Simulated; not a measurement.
**SnF: from a guess to a relaxed structure**

Where does this trial cell of SnF go when cell and atoms are let free?

Method: DFT PBE, scalar-relativistic, plane waves, PAW.

## Step 1: The structure to begin with

Symmetry: P4/mmm, No. 123, tetragonal system. The conventional cell has a = 3.691 Å, b = 3.691 Å, c = 3.881 Å, α = 90.00°, β = 90.00°, γ = 90.00°. Sn (site symmetry 4/mmm) is surrounded by 8 F at 3.25 Å and 4 Sn at 3.69 Å. F (site symmetry 4/mmm) has 8 Sn at 3.25 Å as nearest neighbours.

As a file:

```
Sn F
1.0
     3.69081    0.00000    0.00000
     0.00000    3.69081    0.00000
     0.00000    0.00000    3.88138
Sn F
1 1
Direct
  0.50000 0.50000 0.50000
  0.00000 0.00000 0.00000
```

A structure generator made this guess: species swapped into a database cell of LiMg (P4/mmm, No. 123), with F on the Li sites and Sn on the Mg sites. Lengths come from tabulated atomic sizes and are only a guess.

## Step 2: Probe: one point on a coarse mesh

The input, input.yaml:

```yaml
crystal:
  lattice:
    - [3.6908101, 0.0, 0.0]
    - [0.0, 3.6908101, 0.0]
    - [0.0, 0.0, 3.88137667]
  atoms:
    - { symbol: Sn, position: [0.5, 0.5, 0.5] }
    - { symbol: F, position: [0.0, 0.0, 0.0] }
basis:
  ecutwfc: 420
kpoints:
  mp_grid: { grid: [6, 6, 4] }
hamiltonian:
  xc: pbe
scf:
  occupations: { method: gaussian, width: 0.1 }
  lower_state_search: "off"
output:
  forces: true
  stress: true
  eigenvalues: true
```

Launch:

```sh
$ dft run input.yaml --threads 1 --pin off --max-ram 2560MiB --backend cpu --events-out ev --progress --plain --runs-dir out
```

The program printed:

```text
Warning: RAYON_NUM_THREADS=1 ignored (pool sized by the plan → 1); use --threads N
Engine: dft, aarch64-unknown-linux-gnu
Pseudopotentials: kind: paw
Pseudopotential: Sn, paw, valence charge 14, recommended cutoff 420 eV (normal), Sn.paw
Pseudopotential: F, paw, valence charge 7, recommended cutoff 420 eV (normal), F.paw
Functional definition: PBE
  parameter kappa = 0.804
  parameter beta = 0.06672455060314922
  exchange = pbe_x(kappa = kappa, mu = beta*pi^2/3)
  correlation = pbe_c(beta = beta)
Crystal: 2 atoms, lattice volume = 52.872 Å³
Basis set: ecut = 420 eV, 1045 PW (Γ), exchange–correlation on 50×50×54 points (8 copies of the dense FFT grid, shifted against one another)
Bands: 15, of which v1, the nominal top of the filled ones, is band 11 counted from 1 (10 counted from 0)
Symmetry: 16 space group operations
Space group: P4/mmm (ITA 123), of the structure as read, at distance tolerance 3.8e-5 Å
k-points: 30 of 144
Non-local potential: Sn, projectors of the file, l = 0: 2, l = 1: 2, l = 2: 2, l = 3: 2
Non-local potential: F, projectors of the file, l = 0: 2, l = 1: 2, l = 2: 1
PAW form: soft (Blöchl's): semilocal exchange-correlation on the pseudo side does not see the compensation charge
PAW one-centre angular grid: Sn, 590 points (default); XC on 64 Gauss nodes
PAW one-centre angular grid: F, 110 points (default); XC on 64 Gauss nodes
Initial density: superposition of atomic densities (neutral atoms: chi_scale 0, normalization atom), corrected by the library's trained network
Initial wavefunctions: pseudopotential atomic-orbital guess
Functional: x = pbe(κ = 0.804, μ = 0.2195149727645171), c = pbe(β = 0.06672455060314922)
SCF iter   1: F=—  HF=-6831.312697 eV  |F-HF|=—  |Δ(HF+E_count)|=         —  Δρ=3.80e-3  dr2=1.20e-2  ethr=1.77e-3  ⟨swp⟩=5.9  Hψ=2514  notcnv=0
preconditioner: auto → none  [metal: Δε(μ)=0.071 eV  Ē_g=19.080 eV  σ=0.100 eV  W_gap=0.38  n_scr=6 (ndim 8)  ℏωp=23.4 eV  f_vac=0.000  D(μ)=1.71/eV (n_scr^D=18)  sad-step TF]
SCF iter   2: F=—  HF=-6831.310254 eV  |F-HF|=—  |Δ(HF+E_count)|=   2.44e-3  Δρ=2.63e-3  dr2=6.39e-3  ethr=5.72e-5  ⟨swp⟩=1.5  Hψ=710  notcnv=0
SCF iter   3: F=—  HF=-6831.309137 eV  |F-HF|=—  |Δ(HF+E_count)|=   1.12e-3  Δρ=5.07e-4  dr2=9.84e-5  ethr=3.04e-5  ⟨swp⟩=2.2  Hψ=541  notcnv=0
SCF iter   4: F=—  HF=-6831.309254 eV  |F-HF|=—  |Δ(HF+E_count)|=   1.17e-4  Δρ=1.39e-4  dr2=6.02e-6  ethr=4.68e-7  ⟨swp⟩=2.2  Hψ=664  notcnv=0
SCF iter   5: F=—  HF=-6831.309254 eV  |F-HF|=—  |Δ(HF+E_count)|=   5.25e-7  Δρ=2.05e-5  dr2=2.43e-7  ethr=2.86e-8  ⟨swp⟩=3.0  Hψ=803  notcnv=0
SCF iter   6: F=-6831.309254 eV  HF=-6831.309254 eV  |F-HF|=2.68e-10  |Δ(HF+E_count)|=   3.16e-7  Δρ=5.55e-6  dr2=2.00e-8  ethr=4.76e-10  ⟨swp⟩=6.8  Hψ=2098  notcnv=0
SCF 1 converged in 6 iterations: F = -6831.309254 eV  dr2 = 2.00e-8
SCF converged after 6 iterations
Free energy (F): -6831.309254 eV
Harris-Foulkes:  -6831.309254 eV  (|F-HF|=2.68e-10)
Internal energy: -6831.299681 eV  (E = F + TS)
E sigma→0 (E₀):  -6831.304468 eV
Entropy (-TS):   -0.009573 eV (-4.787 meV/atom)
Fermi energy:    4.929941 eV
--- Per-component energies (eV) ---
  E_band       = -197.508388
  E_kinetic    = 384.602284
  E_local      = -1644.399578  (includes V_loc(G=0)·N_el)
  E_nonlocal   = 39.811104
  E_hartree    = 815.402074
  E_xc         = -460.216014
  E_vxc        = -194.777986  (∫ρ·V_xc dr)
  E_paw        = -4331.795160  (= ΣΔE_a)
  E_vpaw       = -413.554199  (= ΣTr[D̂ρ^β])
  E_aug_tail   = 0.002025  (compensation charges beyond the density's cutoff)
  E_ewald      = -1634.706417
  E_smearing   = -0.009573  (= −TS)
  E_closure    = -0.000000  (closes the sum)
  Σ components = -6831.309254   (vs F -6831.309254, Δ=0.00e0)
--- Forces (eV/Å), atoms counted from 1 ---
  atom   1  Sn     0.00000000    -0.00000000     0.00000000
  atom   2  F     -0.00000000    -0.00000000     0.00000000
  max |Σ_I F_I| component: 2.12e-29 eV/Å
--- Stress (GPa, compression-positive) ---
       -9.894966       0.000000       0.000000
        0.000000      -9.894966       0.000000
        0.000000       0.000000      -7.026894
  P = ⅓ Tr σ = -8.9389 GPa (-89.389 kbar)
--- Band table (eV; the first three rows and the last of 30) ---
  k-point 0: bands = ["-17.5168", "-17.4369", "-17.4369", "-17.4330", "-17.3640", "-16.7383", "-3.0815", "1.6025", "1.7397", "1.7397", "7.8390", "8.5362", "8.5362", "11.2263", "11.6757"]
  k-point 1: bands = ["-17.5013", "-17.4408", "-17.4408", "-17.4325", "-17.3637", "-16.7267", "-2.9275", "1.7349", "1.8069", "1.8069", "5.3254", "8.5916", "8.5916", "12.1577", "13.3585"]
  k-point 2: bands = ["-17.4858", "-17.4447", "-17.4447", "-17.4320", "-17.3634", "-16.7151", "-2.7596", "1.8751", "1.8751", "2.2530", "3.3953", "8.6482", "8.6482", "13.0107", "14.6349"]
  k-point 29: bands = ["-17.4593", "-17.4593", "-17.4568", "-17.3939", "-17.3506", "-16.6648", "-0.0442", "1.4336", "1.4336", "1.4848", "4.5687", "4.5687", "4.9648", "12.2042", "12.6673"]
```

Run time: 1.2 s. Hardware: 1 thread of Arm Neoverse V2, shared host; peak memory 0.29 GiB.

Read-out: pressure -8.9 GPa, largest force 0.00 eV/Å, gap on this mesh none (metal). A cheap, loose relaxation comes first.

## Step 3: Coarse relaxation

Changes to input.yaml since step 2:

```diff
@@ -21 +21,6 @@
   eigenvalues: true
+relax:
+  adjacent_minimum: "off"
+  f_tol: 0.04
+  max_steps: 70
+  cell: { stress_tol: 0.4 }
```

Launch:

```sh
$ dft run input.yaml --threads 1 --pin off --max-ram 2560MiB --backend cpu --events-out ev --progress --plain --runs-dir out
```

The program printed:

```text
Warning: RAYON_NUM_THREADS=1 ignored (pool sized by the plan → 1); use --threads N
[... 9 set-up lines as earlier in the session ...]
Crystal: 2 atoms, lattice volume = 52.872 Å³
Basis set: ecut = 420 eV, 1045 PW (Γ), exchange–correlation on 50×50×54 points (8 copies of the dense FFT grid, shifted against one another)
Bands: 15, of which v1, the nominal top of the filled ones, is band 11 counted from 1 (10 counted from 0)
[... 2 set-up lines as earlier in the session ...]
k-points: 30 of 144
[... 8 set-up lines as earlier in the session ...]
SCF iter   1: F=—  HF=-6831.312697 eV  |F-HF|=—  |Δ(HF+E_count)|=         —  Δρ=3.80e-3  dr2=1.20e-2  ethr=1.77e-3  ⟨swp⟩=5.9  Hψ=2514  notcnv=0
preconditioner: auto → none  [metal: Δε(μ)=0.071 eV  Ē_g=19.080 eV  σ=0.100 eV  W_gap=0.38  n_scr=6 (ndim 8)  ℏωp=23.4 eV  f_vac=0.000  D(μ)=1.71/eV (n_scr^D=18)  sad-step TF]
SCF iter   2: F=—  HF=-6831.310254 eV  |F-HF|=—  |Δ(HF+E_count)|=   2.44e-3  Δρ=2.63e-3  dr2=6.39e-3  ethr=5.72e-5  ⟨swp⟩=1.5  Hψ=710  notcnv=0
SCF iter   3: F=—  HF=-6831.309137 eV  |F-HF|=—  |Δ(HF+E_count)|=   1.12e-3  Δρ=5.07e-4  dr2=9.84e-5  ethr=3.04e-5  ⟨swp⟩=2.2  Hψ=541  notcnv=0
SCF iter   4: F=—  HF=-6831.309254 eV  |F-HF|=—  |Δ(HF+E_count)|=   1.17e-4  Δρ=1.39e-4  dr2=6.02e-6  ethr=4.68e-7  ⟨swp⟩=2.2  Hψ=664  notcnv=0
SCF iter   5: F=—  HF=-6831.309254 eV  |F-HF|=—  |Δ(HF+E_count)|=   5.25e-7  Δρ=2.05e-5  dr2=2.43e-7  ethr=2.86e-8  ⟨swp⟩=3.0  Hψ=803  notcnv=0
SCF iter   6: F=-6831.309254 eV  HF=-6831.309254 eV  |F-HF|=2.68e-10  |Δ(HF+E_count)|=   3.16e-7  Δρ=5.55e-6  dr2=2.00e-8  ethr=4.76e-10  ⟨swp⟩=6.8  Hψ=2098  notcnv=0
SCF 1 converged in 6 iterations: F = -6831.309254 eV  dr2 = 2.00e-8
relax step   1: F+E_penalty+E_count = -6831.30925415 eV  Δ(F+E_penalty+E_count) = +0.000e0 eV  max|allowed force component| = 2.248e-29 eV/Å  Δτ_max = 0.0000 Å  P = -8.939 GPa  Ω = 52.872 Å³  (6 SCF iters, dr2 threshold 1.00e-7 eV, accepted)
Crystal: 2 atoms, lattice volume = 46.211 Å³
Basis set: ecut = 420 eV, 913 PW (Γ), exchange–correlation on 50×50×54 points (8 copies of the dense FFT grid, shifted against one another)
Initial density: handed on by an earlier stage of this run
Initial wavefunctions: those handed on with the density
iter 1 solved again at ethr=1.23e-3 eV; its pass at ethr=3.10e-3 eV (dr2=2.59e-1 eV) is discarded
SCF iter   1: F=—  HF=-6831.735510 eV  |F-HF|=—  |Δ(HF+E_count)|=         —  Δρ=2.09e-2  dr2=2.58e-1  ethr=1.23e-3  ⟨swp⟩=1.0  Hψ=3118  notcnv=0
preconditioner: auto → none  [metal: Δε(μ)=0.051 eV  Ē_g=19.638 eV  σ=0.100 eV  W_gap=0.28  n_scr=6 (ndim 8)  ℏωp=25.0 eV  f_vac=0.000  D(μ)=1.01/eV (n_scr^D=6)]
SCF iter   2: F=—  HF=-6831.688585 eV  |F-HF|=—  |Δ(HF+E_count)|=   4.69e-2  Δρ=7.70e-3  dr2=4.32e-2  ethr=1.23e-3  ⟨swp⟩=2.0  Hψ=563  notcnv=0
SCF iter   3: F=—  HF=-6831.678497 eV  |F-HF|=—  |Δ(HF+E_count)|=   1.01e-2  Δρ=7.48e-4  dr2=4.32e-4  ethr=2.06e-4  ⟨swp⟩=1.6  Hψ=715  notcnv=0
SCF iter   4: F=—  HF=-6831.678463 eV  |F-HF|=—  |Δ(HF+E_count)|=   3.38e-5  Δρ=1.36e-4  dr2=6.24e-6  ethr=2.06e-6  ⟨swp⟩=2.2  Hψ=610  notcnv=0
SCF iter   5: F=—  HF=-6831.678423 eV  |F-HF|=—  |Δ(HF+E_count)|=   4.06e-5  Δρ=5.37e-5  dr2=3.57e-7  ethr=2.97e-8  ⟨swp⟩=2.0  Hψ=749  notcnv=0
SCF iter   6: F=-6831.678424 eV  HF=-6831.678424 eV  |F-HF|=3.08e-8  |Δ(HF+E_count)|=   6.55e-7  Δρ=1.13e-5  dr2=2.67e-8  ethr=9.52e-10  ⟨swp⟩=7.1  Hψ=2223  notcnv=0
SCF 2 converged in 6 iterations: F = -6831.678424 eV  dr2 = 2.67e-8
relax step   2: F+E_penalty+E_count = -6831.67842358 eV  Δ(F+E_penalty+E_count) = -3.692e-1 eV  max|allowed force component| = 3.205e-30 eV/Å  Δτ_max = 0.0000 Å  P = -7.493 GPa  Ω = 46.211 Å³  energy of the carried Pulay correction = +1.068e-2 eV  (6 SCF iters, dr2 threshold 2.00e-7 eV, accepted)
Crystal: 2 atoms, lattice volume = 40.918 Å³
Basis set: ecut = 420 eV, 805 PW (Γ), exchange–correlation on 50×50×54 points (8 copies of the dense FFT grid, shifted against one another)
iter 1 solved again at ethr=8.20e-4 eV; its pass at ethr=3.10e-3 eV (dr2=1.72e-1 eV) is discarded
SCF iter   1: F=—  HF=-6831.970529 eV  |F-HF|=—  |Δ(HF+E_count)|=         —  Δρ=1.78e-2  dr2=1.72e-1  ethr=8.20e-4  ⟨swp⟩=1.0  Hψ=3070  notcnv=0
preconditioner: auto → none  [metal: Δε(μ)=0.081 eV  Ē_g=20.218 eV  σ=0.100 eV  W_gap=0.42  n_scr=6 (ndim 8)  ℏωp=26.6 eV  f_vac=0.000  D(μ)=0.70/eV (n_scr^D=2)]
SCF iter   2: F=—  HF=-6831.935412 eV  |F-HF|=—  |Δ(HF+E_count)|=   3.51e-2  Δρ=6.33e-3  dr2=2.77e-2  ethr=8.20e-4  ⟨swp⟩=2.0  Hψ=571  notcnv=0
SCF iter   3: F=—  HF=-6831.927671 eV  |F-HF|=—  |Δ(HF+E_count)|=   7.74e-3  Δρ=8.51e-4  dr2=4.28e-4  ethr=1.32e-4  ⟨swp⟩=1.3  Hψ=702  notcnv=0
SCF iter   4: F=—  HF=-6831.927611 eV  |F-HF|=—  |Δ(HF+E_count)|=   5.96e-5  Δρ=1.32e-4  dr2=2.53e-6  ethr=2.04e-6  ⟨swp⟩=2.1  Hψ=539  notcnv=0
SCF iter   5: F=—  HF=-6831.927571 eV  |F-HF|=—  |Δ(HF+E_count)|=   4.00e-5  Δρ=1.46e-5  dr2=3.50e-8  ethr=1.21e-8  ⟨swp⟩=2.0  Hψ=731  notcnv=0
SCF iter   6: F=-6831.927571 eV  HF=-6831.927571 eV  |F-HF|=4.54e-9  |Δ(HF+E_count)|=   4.53e-8  Δρ=5.32e-6  dr2=7.09e-9  ethr=1.67e-10  ⟨swp⟩=3.9  Hψ=2188  notcnv=0
SCF 3 converged in 6 iterations: F = -6831.927571 eV  dr2 = 7.09e-9
relax step   3: F+E_penalty+E_count = -6831.92757138 eV  Δ(F+E_penalty+E_count) = -2.491e-1 eV  max|allowed force component| = 6.429e-29 eV/Å  Δτ_max = 0.0000 Å  P = -4.533 GPa  Ω = 40.918 Å³  energy of the carried Pulay correction = +2.025e-2 eV  (6 SCF iters, dr2 threshold 2.00e-7 eV, accepted)
[... 11 lines left out ...]
relax step   4: F+E_penalty+E_count = -6832.05843672 eV  Δ(F+E_penalty+E_count) = -1.309e-1 eV  max|allowed force component| = 9.713e-30 eV/Å  Δτ_max = 0.0000 Å  P = -0.387 GPa  Ω = 37.047 Å³  energy of the carried Pulay correction = +2.798e-2 eV  (6 SCF iters, dr2 threshold 2.00e-7 eV, accepted)
[... 12 lines left out ...]
relax step   5: F+E_penalty+E_count = -6832.09466968 eV  Δ(F+E_penalty+E_count) = -3.623e-2 eV  max|allowed force component| = 4.930e-32 eV/Å  Δτ_max = 0.0000 Å  P = +2.405 GPa  Ω = 35.297 Å³  energy of the carried Pulay correction = +3.172e-2 eV  (6 SCF iters, dr2 threshold 2.00e-7 eV, accepted)
[... 12 lines left out ...]
relax step   6: F+E_penalty+E_count = -6832.09646665 eV  Δ(F+E_penalty+E_count) = -1.797e-3 eV  max|allowed force component| = 3.229e-30 eV/Å  Δτ_max = 0.0000 Å  P = -1.257 GPa  Ω = 37.434 Å³  energy of the carried Pulay correction = +2.722e-2 eV  (6 SCF iters, dr2 threshold 2.00e-7 eV, accepted)
[... 12 lines left out ...]
relax step   7: F+E_penalty+E_count = -6832.10132474 eV  Δ(F+E_penalty+E_count) = -4.858e-3 eV  max|allowed force component| = 1.265e-29 eV/Å  Δτ_max = 0.0000 Å  P = -0.084 GPa  Ω = 36.689 Å³  energy of the carried Pulay correction = +2.876e-2 eV  (6 SCF iters, dr2 threshold 2.00e-7 eV, accepted)
[... 13 lines left out ...]
relax step   8: F+E_penalty+E_count = -6832.09612266 eV  Δ(F+E_penalty+E_count) = +5.202e-3 eV  max|allowed force component| = 1.580e-29 eV/Å  Δτ_max = 0.0000 Å  P = -0.334 GPa  Ω = 36.689 Å³  stress off target by 4.51e-1 GPa  SCF on the basis re-selected at this cell (its energy is not comparable with the rows above)  (6 SCF iters)
[... 13 lines left out ...]
relax step   9: F+E_penalty+E_count = -6832.09692544 eV  Δ(F+E_penalty+E_count) = -8.028e-4 eV  max|allowed force component| = 3.639e-29 eV/Å  Δτ_max = 0.0000 Å  P = +0.020 GPa  Ω = 36.472 Å³  energy of the carried Pulay correction = +4.985e-4 eV  (6 SCF iters, dr2 threshold 2.00e-7 eV, accepted)
iter 1 solved again at ethr=1.59e-7 eV; its pass at ethr=3.10e-3 eV (dr2=3.34e-5 eV) is discarded
SCF iter   1: F=—  HF=-6832.096369 eV  |F-HF|=—  |Δ(HF+E_count)|=         —  Δρ=5.87e-5  dr2=1.81e-7  ethr=1.59e-7  ⟨swp⟩=2.9  Hψ=3469  notcnv=0
preconditioner: auto → none  [metal: Δε(μ)=0.031 eV  Ē_g=21.002 eV  σ=0.100 eV  W_gap=0.17  n_scr=6 (ndim 8)  ℏωp=28.2 eV  f_vac=0.000  D(μ)=1.75/eV (n_scr^D=18)]
SCF iter   2: F=—  HF=-6832.096417 eV  |F-HF|=—  |Δ(HF+E_count)|=   4.83e-5  Δρ=2.50e-5  dr2=2.74e-8  ethr=8.61e-10  ⟨swp⟩=2.0  Hψ=761  notcnv=0
iter 3 did not close the SCF: its close was put off for the readings that it lacked (scf_convergence_deferred on its scf_iter line)
SCF iter   3: F=-6832.096417 eV  HF=-6832.096417 eV  |F-HF|=2.97e-9  |Δ(HF+E_count)|=   7.14e-8  Δρ=4.45e-6  dr2=8.89e-10  ethr=1.31e-10  ⟨swp⟩=2.0  Hψ=751  notcnv=0
iter 4 did not close the SCF: its close was put off for the readings that it lacked (scf_convergence_deferred on its scf_iter line)
SCF iter   4: F=-6832.096417 eV  HF=-6832.096417 eV  |F-HF|=5.46e-12  |Δ(HF+E_count)|=   3.16e-9  Δρ=3.88e-7  dr2=2.13e-11  ethr=4.23e-12  ⟨swp⟩=2.0  Hψ=771  notcnv=0
iter 5 did not close the SCF: its close was put off for the readings that it lacked (scf_convergence_deferred on its scf_iter line)
SCF iter   5: F=-6832.096417 eV  HF=-6832.096417 eV  |F-HF|=0.00e0  |Δ(HF+E_count)|=  1.46e-11  Δρ=1.13e-7  dr2=1.17e-12  ethr=1.00e-12  ⟨swp⟩=1.0  Hψ=450  notcnv=0
SCF iter   6: F=-6832.096417 eV  HF=-6832.096417 eV  |F-HF|=1.82e-12  |Δ(HF+E_count)|=    0.00e0  Δρ=1.53e-8  dr2=2.60e-14  ethr=1.00e-12  ⟨swp⟩=1.7  Hψ=1087  notcnv=0
SCF 10 converged in 6 iterations: F = -6832.096417 eV  dr2 = 2.60e-14
relax step  10: F+E_penalty+E_count = -6832.09641745 eV  Δ(F+E_penalty+E_count) = +5.080e-4 eV  max|allowed force component| = 3.930e-29 eV/Å  Δτ_max = 0.0000 Å  P = -0.000 GPa  Ω = 36.472 Å³  stress off target by 7.51e-2 GPa  SCF on the basis re-selected at this cell (its energy is not comparable with the rows above)  (6 SCF iters)
basis re-selected at this cell: Δ(F+E_penalty+E_count) = +5.080e-4 eV, ΔP = -0.021 GPa vs the last step (what re-selecting the basis moved, of the pressure what is left beyond the Pulay correction that the steps carried, after the strain that the cell walked since its last selection, with what the two solves' SCF thresholds leave and, on support functions, any second-order correction that the steps lacked; it is no measure of the basis error at this ecutwfc). This SCF's stress stands 7.51e-2 GPa from its target on what of the cell is left free (relax.cell.stress_tol is 4.00e-1 GPa) and its largest allowed force component is 3.93e-29 eV/Å (relax.f_tol is 4.00e-2 eV/Å): within both
SCF converged after 6 iterations
Free energy (F): -6832.096417 eV
Harris-Foulkes:  -6832.096417 eV  (|F-HF|=1.82e-12)
Internal energy: -6832.087684 eV  (E = F + TS)
E sigma→0 (E₀):  -6832.092051 eV
Entropy (-TS):   -0.008734 eV (-4.367 meV/atom)
Fermi energy:    9.140616 eV
--- Per-component energies (eV) ---
  E_band       = -115.435431
  E_kinetic    = 390.415687
  E_local      = -1316.515567  (includes V_loc(G=0)·N_el)
  E_nonlocal   = 40.384365
  E_hartree    = 692.241474
  E_xc         = -462.599854
  E_vxc        = -198.236539  (∫ρ·V_xc dr)
  E_paw        = -4333.387073  (= ΣΔE_a)
  E_vpaw       = -415.968363  (= ΣTr[D̂ρ^β])
  E_aug_tail   = 0.002032  (compensation charges beyond the density's cutoff)
  E_ewald      = -1842.628748
  E_smearing   = -0.008734  (= −TS)
  E_closure    = 0.000000  (closes the sum)
  Σ components = -6832.096417   (vs F -6832.096417, Δ=0.00e0)
--- Forces (eV/Å), atoms counted from 1 ---
  atom   1  Sn    -0.00000000     0.00000000     0.00000000
  atom   2  F      0.00000000    -0.00000000     0.00000000
  max |Σ_I F_I| component: 7.29e-29 eV/Å
--- Stress (GPa, compression-positive) ---
        0.036838       0.000000      -0.000000
        0.000000       0.036838      -0.000000
       -0.000000      -0.000000      -0.075107
  P = ⅓ Tr σ = -0.0005 GPa (-0.005 kbar)
--- Band table (eV; the first three rows and the last of 30) ---
  k-point 0: bands = ["-13.7824", "-13.0894", "-13.0584", "-12.8305", "-12.8305", "-12.6700", "-0.2196", "3.9229", "5.2811", "5.2811", "11.9993", "15.4062", "16.1527", "16.1527", "18.3507"]
  k-point 1: bands = ["-13.7555", "-13.0889", "-13.0508", "-12.8336", "-12.8336", "-12.6698", "-0.5708", "4.7742", "5.3329", "5.3329", "9.7988", "16.0061", "16.0061", "18.1144", "18.7553"]
  k-point 2: bands = ["-13.7283", "-13.0883", "-13.0432", "-12.8366", "-12.8366", "-12.6696", "-0.8644", "5.3850", "5.3850", "6.1669", "7.7420", "15.8578", "15.8578", "19.4705", "21.4232"]
  k-point 29: bands = ["-13.4372", "-12.9488", "-12.9488", "-12.9229", "-12.8405", "-12.5452", "4.3209", "4.3209", "4.5988", "6.6403", "8.0346", "8.0346", "10.9885", "15.9837", "19.3914"]
--- Relaxed structure (8 steps of the walk, 8 accepted, 2 SCFs on fresh bases) ---
  F+E_penalty+E_count = -6832.09641745 eV   max|allowed force component| = 3.930e-29 eV/Å   (the final SCF, on the basis selected at the relaxed cell)
  cell:  # Å, volume = 36.4717 Å³
    - [3.033636543187318, 1.1363279937847432e-33, 0.0]
    - [1.1363279937847432e-33, 3.033636543187318, 0.0]
    - [0.0, 0.0, 3.963042710946283]
  atoms:
    - { symbol: Sn, position: [0.5, 0.5, 0.5000000000000001] }
    - { symbol: F, position: [2.19326491425354e-34, 1.0191751460285967e-36, 0.0] }
```

It took 13 s on 1 thread of Arm Neoverse V2, shared host; peak memory 0.31 GiB.

Step by step:

```
step  energy from step 1 (eV/cell)  largest force component (eV/Å)  pressure (GPa)  volume (Å³)
   1                        0.0000                          0.0000           -8.94        52.87
   2                       -0.3692                          0.0000           -7.49        46.21
   3                       -0.6183                          0.0000           -4.53        40.92
   4                       -0.7492                          0.0000           -0.39        37.05
   5                       -0.7854                          0.0000            2.41        35.30
   6                       -0.7872                          0.0000           -1.26        37.43
   7                       -0.7921                          0.0000           -0.08        36.69
   8                       -0.7869                          0.0000           -0.33        36.69
   9                       -0.7877                          0.0000            0.02        36.47
  10                       -0.7872                          0.0000            0.00        36.47
```

Step 1 is the start. Steps 8, 10 each repeat the geometry before them on a plane-wave basis chosen anew, so the energy can jump there without any move.

|  | before | after | change |
| --- | --- | --- | --- |
| a (Å) | 3.691 | 3.034 | -17.8 % |
| b (Å) | 3.691 | 3.034 | -17.8 % |
| c (Å) | 3.881 | 3.963 | +2.1 % |
| volume (Å³/atom) | 26.44 | 18.24 | -31.0 % |
| shortest distance (Å) | 3.252 | 2.920 | -10.2 % |
| space group (0.01 Å) | P4/mmm | P4/mmm | same |

Forces and stress were held to the start's 16 operations: a distortion of lower symmetry was not tested.

[end of part 1 of 2]
